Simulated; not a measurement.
# P3N: what a guessed cell relaxes into

Aim: relax a trial structure of P3N and see where it ends.

Program: an electronic-structure code. Level of theory: DFT PBE, scalar-relativistic, plane waves, PAW. These are calculated values, not measurements.

### 1 Starting point

The structure is cubic, space group Pm-3m (No. 221). The conventional cell has a = 4.435 Å, b = 4.435 Å, c = 4.435 Å, α = 90.00°, β = 90.00°, γ = 90.00°. P (site symmetry 4/mmm) is surrounded by 8 P at 3.14 Å and 4 N at 3.14 Å. N (site symmetry m-3m) is surrounded by 12 P at 3.14 Å.

Coordinates:

```xyz
4
Lattice="4.4347 0.0000 0.0000 0.0000 4.4347 0.0000 0.0000 0.0000 4.4347" Properties=species:S:1:pos:R:3 pbc="T T T"
P     0.0000    2.2173    2.2173
P     2.2173    0.0000    2.2173
P     2.2173    2.2173    0.0000
N     0.0000    0.0000    0.0000
```

Recipe of the guess: species swapped into a database cell of Nd3Sm (Pm-3m, No. 221), with P on the Nd sites and N on the Sm sites. The dimensions are guesses.

### 2 Probe: one point on a coarse mesh

input.yaml

```yaml
crystal:
  lattice:
    - [4.43469931, 0.0, 0.0]
    - [0.0, 4.43469931, 0.0]
    - [0.0, 0.0, 4.43469931]
  atoms:
    - { symbol: P, position: [0.0, 0.5, 0.5] }
    - { symbol: P, position: [0.5, 0.0, 0.5] }
    - { symbol: P, position: [0.5, 0.5, 0.0] }
    - { symbol: "N", position: [0.0, 0.0, 0.0] }
basis:
  ecutwfc: 420
kpoints:
  mp_grid: { grid: [4, 4, 4] }
hamiltonian:
  xc: pbe
scf:
  occupations: { method: gaussian, width: 0.1 }
  lower_state_search: "off"
output:
  forces: true
  stress: true
  eigenvalues: true
```

The run is started by

```console
dft run input.yaml --threads 1 --pin off --max-ram 2048MiB --backend cpu --events-out ev --progress --plain --runs-dir out
```

Output, shortened:

```text
[...]
SCF converged after 7 iterations
Free energy (F): -2640.994799 eV
[...]
E sigma→0 (E₀):  -2640.976782 eV
Entropy (-TS):   -0.036035 eV (-9.009 meV/atom)
Fermi energy:    3.855499 eV
[...]
--- Forces (eV/Å), atoms counted from 1 ---
  atom   1  P      0.00000000     0.00000000    -0.00000000
  atom   2  P      0.00000000    -0.00000000    -0.00000000
  atom   3  P      0.00000000    -0.00000000    -0.00000000
  atom   4  N     -0.00000000     0.00000000     0.00000000
[...]
--- Stress (GPa, compression-positive) ---
      -19.163146       0.000000       0.000000
        0.000000     -19.163146       0.000000
        0.000000       0.000000     -19.163146
  P = ⅓ Tr σ = -19.1631 GPa (-191.631 kbar)
--- Band table (eV; the first three rows and the last of 10) ---
  k-point 0: bands = ["-9.0664", "-6.8285", "-4.0222", "-4.0222", "0.3263", "0.3263", "0.3263", "3.7088", "3.7088", "3.7088", "4.6344", "4.6344", "4.6344", "6.9910"]
[...]
```

Wall time 1.1 s (1 thread of Arm Neoverse V1, shared host); peak memory 0.28 GiB.

The probe gives pressure -19.2 GPa, largest force 0.00 eV/Å, gap on this mesh none (metal). A cheap, loose relaxation comes first.

### 3 Spin check on a coarse mesh

Changes to input.yaml since step 2:

```diff
@@ -9,3 +9,3 @@
     - { symbol: P, position: [0.5, 0.5, 0.0] }
-    - { symbol: "N", position: [0.0, 0.0, 0.0] }
+    - { symbol: "N", position: [0.0, 0.0, 0.0], spin: 1.0 }
 basis:
@@ -23 +23,4 @@
   eigenvalues: true
+  populations: true
+magnetization:
+  spin_polarized: true
```

The run is started by

```console
dft run input.yaml --threads 1 --pin off --max-ram 2048MiB --backend cpu --events-out ev --progress --plain --runs-dir out
```

Output, shortened:

```text
[...]
SCF converged after 16 iterations
Magnetization: -0.0380 μB (9.9810 up, 10.0190 down)
Absolute magnetization: 1.5685 μB (∫|ρ↑−ρ↓|, with the PAW one-centre terms)
Spin contamination: 0.4976 ħ² per cell (⟨S²⟩ above its minimum at these occupations)
[...]
--- Band table (eV; the first three rows and the last of 20) ---
  k-point 0 ↑: bands = ["-9.3933", "-6.9488", "-3.8684", "-3.8684", "0.3393", "0.3393", "0.3393", "3.3282", "3.3282", "3.3282", "4.8166", "4.8166", "4.8166", "7.0570", "7.0570"]
[...]
--- Löwdin populations: 4 sites ---
  site symbol       q [e]    m [muB]
     0      P      4.8281    -0.2756
     1      P      4.8281    -0.2756
     2      P      4.8281    -0.2756
     3      N      5.3867     0.8059
  spilling = 0.006444 (of n_electrons = 20.000000)
```

Run time: 3.6 s. Hardware: 1 thread of Arm Neoverse V1, shared host; peak memory 0.29 GiB.

Per atom:

| atom | moment in the atom's sphere (μB) | Löwdin electrons |
| --- | --- | --- |
| P1 | -0.22 | 4.83 |
| P2 | -0.22 | 4.83 |
| P3 | -0.22 | 4.83 |
| N4 | 0.76 | 5.39 |

The same cell is solved with trial moments on N. The largest site moment that stays is 0.76 μB and the cell's total 0.04 μB. The workflow keeps spin only above 0.25 μB on a site, so spin is kept from here on.

### 4 Rough relaxation on the coarse mesh

Changes to input.yaml since step 3:

```diff
@@ -26 +26,6 @@
   spin_polarized: true
+relax:
+  adjacent_minimum: "off"
+  f_tol: 0.04
+  max_steps: 70
+  cell: { stress_tol: 0.4 }
```

The run is started by

```console
dft run input.yaml --threads 1 --pin off --max-ram 2048MiB --backend cpu --events-out ev --progress --plain --runs-dir out
```

Output:

```text
Warning: RAYON_NUM_THREADS=1 ignored (pool sized by the plan → 1); use --threads N
Engine: dft, aarch64-unknown-linux-gnu
Pseudopotentials: kind: paw
Pseudopotential: P, paw, valence charge 5, recommended cutoff 420 eV (normal), P.paw
Pseudopotential: N, paw, valence charge 5, recommended cutoff 420 eV (normal), N.paw
Functional definition: PBE
  parameter kappa = 0.804
  parameter beta = 0.06672455060314922
  exchange = pbe_x(kappa = kappa, mu = beta*pi^2/3)
  correlation = pbe_c(beta = beta)
Crystal: 4 atoms, lattice volume = 87.215 Å³
Basis set: ecut = 420 eV, 1743 PW (Γ), exchange–correlation on 60×60×60 points (8 copies of the dense FFT grid, shifted against one another)
Bands: 15, of which v1, the nominal top of the filled ones, is band 10 counted from 1 (9 counted from 0)
Symmetry: 48 space group operations
Space group: Pm-3m (ITA 221), of the structure as read, at distance tolerance 4.4e-5 Å
Magnetic group: BNS 221.92 (UNI 1594), of the structure as read, at distance tolerance 4.4e-5 Å
k-points: 10 of 64
Non-local potential: P, projectors of the file, l = 0: 2, l = 1: 2, l = 2: 2
Non-local potential: N, projectors of the file, l = 0: 2, l = 1: 2, l = 2: 1
PAW form: soft (Blöchl's): semilocal exchange-correlation on the pseudo side does not see the compensation charge
PAW one-centre angular grid: P, 110 points (default); XC on 64 Gauss nodes
PAW one-centre angular grid: N, 110 points (default); XC on 64 Gauss nodes
Starting moments: Σ|m| = 1 μB on 1 of 4 sites
Initial wavefunctions: pseudopotential atomic-orbital guess
Functional: x = pbe(κ = 0.804, μ = 0.2195149727645171), c = pbe(β = 0.06672455060314922)
iter 1 solved again at ethr=1.58e-3 eV; its pass at ethr=3.10e-3 eV (dr2=3.16e-1 eV) is discarded
SCF iter   1: F=—  HF=-2641.064706 eV  |F-HF|=—  |Δ(HF+E_count)|=         —  Δρ=1.24e-2 (↑1.24e-2 ↓7.33e-3)  dr2=3.24e-1  dr2_m=1.31e-2  M=0.532 μB ∫|m|=1.113 μB  β_m=0.30  ethr=1.58e-3  ⟨swp⟩=1.2  Hψ=2204  notcnv=0
preconditioner: auto → Kerker (q_TF=auto, 2.135 Å⁻¹)  [metal: Δε(μ)=0.063 eV  Ē_g=6.387 eV  σ=0.100 eV  W_gap=0.34  n_scr=18 (ndim 8)  ℏωp=17.8 eV  f_vac=0.000  D(μ)=6.23/eV (n_scr^D=80)]
spin=Collinear: Kerker preconditioning applied to the charge; magnetization (m = ρ↑ − ρ↓) channel mixes plain (no charge-response kernel on spin).
SCF iter   2: F=—  HF=-2641.042267 eV  |F-HF|=—  |Δ(HF+E_count)|=   2.24e-2  Δρ=7.72e-3 (↑7.72e-3 ↓6.76e-3)  dr2=2.43e-1  dr2_m=1.06e-2  M=0.455 μB ∫|m|=1.099 μB  β_m=0.30  ethr=1.58e-3  ⟨swp⟩=2.0  Hψ=363  notcnv=0
SCF iter   3: F=—  HF=-2641.029081 eV  |F-HF|=—  |Δ(HF+E_count)|=   1.32e-2  Δρ=7.96e-3 (↑7.96e-3 ↓3.75e-3)  dr2=1.01e-1  dr2_m=9.90e-3  M=0.345 μB ∫|m|=1.169 μB  β_m=0.30  ethr=1.22e-3  ⟨swp⟩=1.2  Hψ=320  notcnv=0
SCF iter   4: F=—  HF=-2641.014078 eV  |F-HF|=—  |Δ(HF+E_count)|=   1.50e-2  Δρ=3.29e-3 (↑3.29e-3 ↓2.95e-3)  dr2=4.15e-3  dr2_m=6.80e-3  M=0.269 μB ∫|m|=1.219 μB  β_m=0.30  ethr=5.04e-4  ⟨swp⟩=2.4  Hψ=651  notcnv=0  defer=3
SCF iter   5: F=—  HF=-2641.018339 eV  |F-HF|=—  |Δ(HF+E_count)|=   4.26e-3  Δρ=2.65e-3 (↑2.48e-3 ↓2.65e-3)  dr2=1.33e-3  dr2_m=4.92e-3  M=0.217 μB ∫|m|=1.248 μB  β_m=0.30  ethr=2.07e-5  ⟨swp⟩=2.2  Hψ=467  notcnv=0  defer=3
SCF iter   6: F=—  HF=-2641.022286 eV  |F-HF|=—  |Δ(HF+E_count)|=   3.95e-3  Δρ=2.22e-3 (↑1.99e-3 ↓2.22e-3)  dr2=5.57e-4  dr2_m=3.49e-3  M=0.174 μB ∫|m|=1.276 μB  β_m=0.30  ethr=6.64e-6  ⟨swp⟩=2.6  Hψ=535  notcnv=0  defer=3
SCF iter   7: F=—  HF=-2641.024618 eV  |F-HF|=—  |Δ(HF+E_count)|=   2.33e-3  Δρ=1.79e-3 (↑1.79e-3 ↓1.73e-3)  dr2=4.25e-5  dr2_m=2.47e-3  M=0.138 μB ∫|m|=1.304 μB  β_m=0.30  ethr=2.78e-6  ⟨swp⟩=1.8  Hψ=399  notcnv=0  defer=3
SCF iter   8: F=—  HF=-2641.026317 eV  |F-HF|=—  |Δ(HF+E_count)|=   1.70e-3  Δρ=1.49e-3 (↑1.49e-3 ↓1.42e-3)  dr2=5.57e-5  dr2_m=1.69e-3  M=0.110 μB ∫|m|=1.328 μB  β_m=0.30  ethr=2.13e-7  ⟨swp⟩=2.1  Hψ=512  notcnv=0  defer=3
Mixer restart at iter 8: flushing history
spin-set hold released at iteration 8 (site moments contracting): the magnetisation degrees of freedom join the quasi-Newton model from the next iteration; the mixer history was flushed
SCF iter   9: F=—  HF=-2641.027504 eV  |F-HF|=—  |Δ(HF+E_count)|=   1.19e-3  Δρ=1.19e-3 (↑1.19e-3 ↓1.19e-3)  dr2=4.84e-5  dr2_m=1.13e-3  M=0.087 μB ∫|m|=1.349 μB  β_m=0.58  ethr=2.13e-7  ⟨swp⟩=2.0  Hψ=489  notcnv=0  defer=3
SCF iter  10: F=—  HF=-2641.030128 eV  |F-HF|=—  |Δ(HF+E_count)|=   2.62e-3  Δρ=8.32e-4 (↑5.13e-4 ↓8.32e-4)  dr2=1.72e-3  dr2_m=1.42e-4  M=0.013 μB ∫|m|=1.430 μB  β_m=0.51  ethr=2.13e-7  ⟨swp⟩=3.4  Hψ=655  notcnv=0  defer=3
SCF iter  11: F=—  HF=-2641.030231 eV  |F-HF|=—  |Δ(HF+E_count)|=   1.03e-4  Δρ=4.15e-4 (↑4.15e-4 ↓3.35e-4)  dr2=4.79e-5  dr2_m=1.08e-4  M=-0.008 μB ∫|m|=1.454 μB  β_m=0.76  ethr=2.13e-7  ⟨swp⟩=2.0  Hψ=507  notcnv=0  defer=3
SCF iter  12: F=—  HF=-2641.030400 eV  |F-HF|=—  |Δ(HF+E_count)|=   1.69e-4  Δρ=3.03e-4 (↑2.28e-4 ↓3.03e-4)  dr2=1.35e-5  dr2_m=5.59e-5  M=-0.010 μB ∫|m|=1.479 μB  β_m=0.52  ethr=2.13e-7  ⟨swp⟩=2.0  Hψ=531  notcnv=0  defer=5
SCF iter  13: F=—  HF=-2641.030582 eV  |F-HF|=—  |Δ(HF+E_count)|=   1.82e-4  Δρ=1.71e-4 (↑1.24e-4 ↓1.71e-4)  dr2=1.11e-5  dr2_m=1.68e-5  M=-0.022 μB ∫|m|=1.523 μB  β_m=0.94  ethr=6.75e-8  ⟨swp⟩=2.7  Hψ=557  notcnv=0  defer=5
SCF iter  14: F=—  HF=-2641.030652 eV  |F-HF|=—  |Δ(HF+E_count)|=   7.03e-5  Δρ=2.25e-5 (↑2.14e-5 ↓2.25e-5)  dr2=2.12e-7  dr2_m=3.60e-7  M=-0.038 μB ∫|m|=1.567 μB  β_m=0.97  ethr=5.56e-8  ⟨swp⟩=2.5  Hψ=562  notcnv=0  defer=5
iter 15 did not close the SCF: its close was put off for a magnetic moment that had not settled (scf_convergence_deferred on its scf_iter line)
SCF iter  15: F=-2641.030653 eV  HF=-2641.030653 eV  |F-HF|=5.74e-8  |Δ(HF+E_count)|=   1.11e-6  Δρ=7.78e-6 (↑6.89e-6 ↓7.78e-6)  dr2=5.54e-8  dr2_m=3.75e-8  M=-0.038 μB ∫|m|=1.568 μB  β_m=0.98  ethr=5.00e-10  ⟨swp⟩=8.8  Hψ=1687  notcnv=0
SCF iter  16: F=-2641.030653 eV  HF=-2641.030653 eV  |F-HF|=6.63e-9  |Δ(HF+E_count)|=   1.66e-7  Δρ=1.89e-6 (↑5.66e-7 ↓1.89e-6)  dr2=8.88e-9  dr2_m=6.81e-10  M=-0.038 μB ∫|m|=1.568 μB  ethr=2.77e-10  ⟨swp⟩=2.9  Hψ=1179  notcnv=0
SCF 1 converged in 16 iterations: F = -2641.030653 eV  dr2 = 8.88e-9
relax step   1: F+E_penalty+E_count = -2641.03065315 eV  Δ(F+E_penalty+E_count) = +0.000e0 eV  max|allowed force component| = 3.550e-30 eV/Å  Δτ_max = 0.0000 Å  P = -18.842 GPa  Ω = 87.215 Å³  (16 SCF iters, dr2 threshold 1.00e-7 eV, accepted)
[... 20 lines left out ...]
relax step   2: F+E_penalty+E_count = -2642.48965332 eV  Δ(F+E_penalty+E_count) = -1.459e0 eV  max|allowed force component| = 4.070e-30 eV/Å  Δτ_max = 0.0000 Å  P = -19.239 GPa  Ω = 75.072 Å³  energy of the carried Pulay correction = +9.557e-3 eV  (9 SCF iters, dr2 threshold 4.00e-7 eV, accepted)
[... 20 lines left out ...]
relax step   3: F+E_penalty+E_count = -2643.75252589 eV  Δ(F+E_penalty+E_count) = -1.263e0 eV  max|allowed force component| = 8.341e-31 eV/Å  Δτ_max = 0.0000 Å  P = -16.543 GPa  Ω = 64.111 Å³  energy of the carried Pulay correction = +1.951e-2 eV  (10 SCF iters, dr2 threshold 4.00e-7 eV, accepted)
[... 25 lines left out ...]
relax step   4: F+E_penalty+E_count = -2644.53181183 eV  Δ(F+E_penalty+E_count) = -7.793e-1 eV  max|allowed force component| = 5.029e-30 eV/Å  Δτ_max = 0.0000 Å  P = -6.928 GPa  Ω = 54.273 Å³  energy of the carried Pulay correction = +2.975e-2 eV  (15 SCF iters, dr2 threshold 4.00e-7 eV, accepted)
[... 19 lines left out ...]
relax step   5: F+E_penalty+E_count = -2644.62262175 eV  Δ(F+E_penalty+E_count) = -9.081e-2 eV  max|allowed force component| = 1.241e-30 eV/Å  Δτ_max = 0.0000 Å  P = +0.181 GPa  Ω = 50.398 Å³  energy of the carried Pulay correction = +3.418e-2 eV  (10 SCF iters, dr2 threshold 4.00e-7 eV, accepted)
[... 12 lines left out ...]
relax step   6: F+E_penalty+E_count = -2644.61701282 eV  Δ(F+E_penalty+E_count) = +5.609e-3 eV  max|allowed force component| = 9.450e-31 eV/Å  Δτ_max = 0.0000 Å  P = -0.004 GPa  Ω = 50.398 Å³  stress off target by 3.73e-3 GPa  SCF on the basis re-selected at this cell (its energy is not comparable with the rows above)  (6 SCF iters)
basis re-selected at this cell: Δ(F+E_penalty+E_count) = +5.609e-3 eV, ΔP = -0.184 GPa vs the last step (what re-selecting the basis moved, of the pressure what is left beyond the Pulay correction that the steps carried, after the strain that the cell walked since its last selection, with what the two solves' SCF thresholds leave and, on support functions, any second-order correction that the steps lacked; it is no measure of the basis error at this ecutwfc). The dense FFT grid was sized anew with the basis: this SCF ran on 25×25×25 points, the steps before it on 30×30×30, so part of this shift can come from that change (see relax.cell in the input reference). This SCF's stress stands 3.73e-3 GPa from its target on what of the cell is left free (relax.cell.stress_tol is 4.00e-1 GPa) and its largest allowed force component is 9.45e-31 eV/Å (relax.f_tol is 4.00e-2 eV/Å): within both
SCF converged after 6 iterations
Magnetization: 0.0000 μB (10.0000 up, 10.0000 down)
Absolute magnetization: 0.0000 μB (∫|ρ↑−ρ↓|, with the PAW one-centre terms)
Spin contamination: 0.0000 ħ² per cell (⟨S²⟩ above its minimum at these occupations)
Per-site moments (μB) at R_I (Å): [(3.317301324966666e-6, 1.0774101151383229), (3.317301325090161e-6, 1.0774101151383229), (3.317301324996407e-6, 1.0774101151383229), (3.605585341891883e-6, 1.0774101151383229)]
Free energy (F): -2644.617013 eV
Harris-Foulkes:  -2644.617013 eV  (|F-HF|=6.30e-10)
Internal energy: -2644.596303 eV  (E = F + TS)
E sigma→0 (E₀):  -2644.606658 eV
Entropy (-TS):   -0.020710 eV (-5.178 meV/atom)
Fermi energy:    10.767538 eV
--- Per-component energies (eV) ---
  E_band       = 83.391026
  E_kinetic    = 329.820276
  E_local      = -208.405849  (includes V_loc(G=0)·N_el)
  E_nonlocal   = 147.932226
  E_hartree    = 54.253512
  E_xc         = -241.478558
  E_vxc        = -255.081720  (∫ρ·V_xc dr)
  E_paw        = -1833.050451  (= ΣΔE_a)
  E_vpaw       = -39.381181  (= ΣTr[D̂ρ^β])
  E_aug_tail   = 0.000088  (compensation charges beyond the density's cutoff)
  E_ewald      = -893.667545
  E_smearing   = -0.020710  (= −TS)
  E_closure    = 0.000000  (closes the sum)
  Σ components = -2644.617013   (vs F -2644.617013, Δ=0.00e0)
--- Forces (eV/Å), atoms counted from 1 ---
  atom   1  P      0.00000000    -0.00000000     0.00000000
  atom   2  P     -0.00000000    -0.00000000    -0.00000000
  atom   3  P     -0.00000000    -0.00000000     0.00000000
  atom   4  N      0.00000000    -0.00000000    -0.00000000
  max |Σ_I F_I| component: 1.74e-30 eV/Å
--- Stress (GPa, compression-positive) ---
       -0.003726      -0.000000       0.000000
       -0.000000      -0.003726       0.000000
        0.000000       0.000000      -0.003726
  P = ⅓ Tr σ = -0.0037 GPa (-0.037 kbar)
--- Band table (eV; the first three rows and the last of 20) ---
  k-point 0 ↑: bands = ["-6.3215", "-0.4351", "3.7834", "3.7834", "4.2793", "4.2793", "4.2793", "10.4861", "10.4861", "10.4861", "12.5561", "12.5561", "12.5561", "14.2700", "16.6290"]
  k-point 1 ↑: bands = ["-5.7301", "-1.4882", "1.5232", "4.1454", "4.8673", "4.8673", "8.3859", "9.0616", "9.1514", "9.1514", "10.7488", "12.0314", "12.0314", "15.6587", "15.8144"]
  k-point 2 ↑: bands = ["-4.2837", "-3.6498", "1.3284", "4.6215", "6.4625", "6.4625", "6.7288", "6.7288", "8.0637", "9.3543", "12.2583", "12.4331", "12.4331", "13.0053", "14.7741"]
  k-point 9 ↓: bands = ["-2.5725", "0.4984", "0.4984", "0.4984", "1.8647", "3.2333", "3.2333", "3.2333", "12.7297", "12.7297", "12.7297", "16.8527", "16.8527", "17.4351", "17.4351"]
--- Relaxed structure (5 steps of the walk, 5 accepted, 1 SCFs on fresh bases) ---
  F+E_penalty+E_count = -2644.61701282 eV   max|allowed force component| = 9.450e-31 eV/Å   (the final SCF, on the basis selected at the relaxed cell)
  cell:  # Å, volume = 50.3983 Å³
    - [3.6937890837977556, -4.1046381939752964e-33, 5.906185162787522e-33]
    - [-6.1589634679883475e-33, 3.6937890837977556, 2.5679065925163143e-34]
    - [5.906185162787522e-33, 2.5679065925163143e-34, 3.6937890837977556]
  atoms:
    - { symbol: P, position: [1.6964315547597952e-36, 0.5, 0.5] }
    - { symbol: P, position: [0.5, 4.09970959061466e-37, 0.5] }
    - { symbol: P, position: [0.5, 0.5, 6.22024903404655e-37] }
    - { symbol: N, position: [4.41072204231851e-36, 4.665186775553997e-37, -5.654771849087095e-38] }
--- Löwdin populations: 4 sites ---
  site symbol       q [e]    m [muB]
     0      P      4.6787     0.0000
     1      P      4.6787     0.0000
     2      P      4.6787     0.0000
     3      N      5.5843     0.0000
  spilling = 0.018977 (of n_electrons = 20.000000)
```

Wall time 17 s (1 thread of Arm Neoverse V1, shared host); peak memory 0.31 GiB.

Step by step:

| step | energy from step 1 (eV/cell) | largest force component (eV/Å) | pressure (GPa) | volume (Å³) |
| --- | --- | --- | --- | --- |
| 1 | 0.0000 | 0.0000 | -18.84 | 87.22 |
| 2 | -1.4590 | 0.0000 | -19.24 | 75.07 |
| 3 | -2.7219 | 0.0000 | -16.54 | 64.11 |
| 4 | -3.5012 | 0.0000 | -6.93 | 54.27 |
| 5 | -3.5920 | 0.0000 | 0.18 | 50.40 |
| 6 | -3.5864 | 0.0000 | 0.00 | 50.40 |

Step 1 is the start. Step 6 repeats the geometry before it on a plane-wave basis chosen anew for that cell, so its energy need not be comparable with the rows above.

|  | before | after | change |
| --- | --- | --- | --- |
| a (Å) | 4.435 | 3.694 | -16.7 % |
| b (Å) | 4.435 | 3.694 | -16.7 % |
| c (Å) | 4.435 | 3.694 | -16.7 % |
| volume (Å³/atom) | 21.80 | 12.60 | -42.2 % |
| shortest distance (Å) | 3.136 | 2.612 | -16.7 % |
| space group (0.01 Å) | Pm-3m | Pm-3m | same |

Forces and stress were held to the start's 48 operations: a distortion of lower symmetry was not tested.

Per atom:

| atom | Löwdin electrons |
| --- | --- |
| P1 | 4.68 |
| P2 | 4.68 |
| P3 | 4.68 |
| N4 | 5.58 |

The Löwdin counts miss 0.38 of the 20 electrons, which the atomic orbitals do not span, so they are no charges.

### 5 Coarse relaxation, continued

The end of the coarse run is made exact in the group found at a tolerance of 0.06 Å and reduced to its primitive cell. The moments had died out, so spin is switched off.

input.yaml

```yaml
crystal:
  lattice:
    - [3.6937890838, 0.0, 0.0]
    - [0.0, 3.6937890838, 0.0]
    - [0.0, 0.0, 3.6937890838]
  atoms:
    - { symbol: P, position: [0.0, 0.5, 0.5] }
    - { symbol: P, position: [0.5, 0.0, 0.5] }
    - { symbol: P, position: [0.5, 0.5, 0.0] }
    - { symbol: "N", position: [0.0, 0.0, 0.0] }
basis:
  ecutwfc: 420
kpoints:
  mp_grid: { grid: [6, 6, 6] }
hamiltonian:
  xc: pbe
scf:
  occupations: { method: gaussian, width: 0.1 }
  lower_state_search: "off"
output:
  forces: true
  stress: true
  eigenvalues: true
relax:
  adjacent_minimum: "off"
  f_tol: 0.04
  max_steps: 70
  cell: { stress_tol: 0.4 }
```

The run is started by

```console
dft run input.yaml --threads 1 --pin off --max-ram 2048MiB --backend cpu --events-out ev --progress --plain --runs-dir out
```

Output, shortened:

```text
Warning: RAYON_NUM_THREADS=1 ignored (pool sized by the plan → 1); use --threads N
[...]
Pseudopotentials: kind: paw
Pseudopotential: P, paw, valence charge 5, recommended cutoff 420 eV (normal), P.paw
Pseudopotential: N, paw, valence charge 5, recommended cutoff 420 eV (normal), N.paw
Functional definition: PBE
[...]
Crystal: 4 atoms, lattice volume = 50.398 Å³
[...]
  cell:  # Å, volume = 50.1090 Å³
    - [3.686705498317035, -6.419766481290786e-35, -9.62964972193618e-35]
    - [-6.419766481290786e-35, 3.686705498317035, 8.024708101613482e-36]
    - [-9.62964972193618e-35, 8.024708101613482e-36, 3.686705498317035]
  atoms:
    - { symbol: P, position: [1.3469418286011013e-34, 0.5, 0.5] }
    - { symbol: P, position: [0.5, 5.865714414875765e-35, 0.5] }
    - { symbol: P, position: [0.5, 0.5, 1.737989456259486e-35] }
    - { symbol: N, position: [-1.0862434101621785e-34, 4.1277249586162794e-35, -1.737989456259486e-35] }
```

Wall time 3.5 s (1 thread of Arm Neoverse V1, shared host); peak memory 0.29 GiB.

The steps of the relaxation:

```
step  E - E(step 1) (eV/cell)  largest force component (eV/Å)  pressure (GPa)  volume (Å³)
   1                   0.0000                          0.0000           -0.86        50.40
   2                  -0.0013                          0.0000           -0.23        50.11
   3                  -0.0010                          0.0000           -0.24        50.11
```

Step 1 is the start. Step 3 repeats the geometry before it on a plane-wave basis chosen anew for that cell, so its energy need not be comparable with the rows above.

|  | before | after | change |
| --- | --- | --- | --- |
| a (Å) | 3.694 | 3.687 | -0.2 % |
| b (Å) | 3.694 | 3.687 | -0.2 % |
| c (Å) | 3.694 | 3.687 | -0.2 % |
| volume (Å³/atom) | 12.60 | 12.53 | -0.6 % |
| shortest distance (Å) | 2.612 | 2.607 | -0.2 % |
| space group (0.01 Å) | Pm-3m | Pm-3m | same |

Forces and stress were held to the start's 48 operations: a distortion of lower symmetry was not tested.

(Continued in part 2 of 2.)
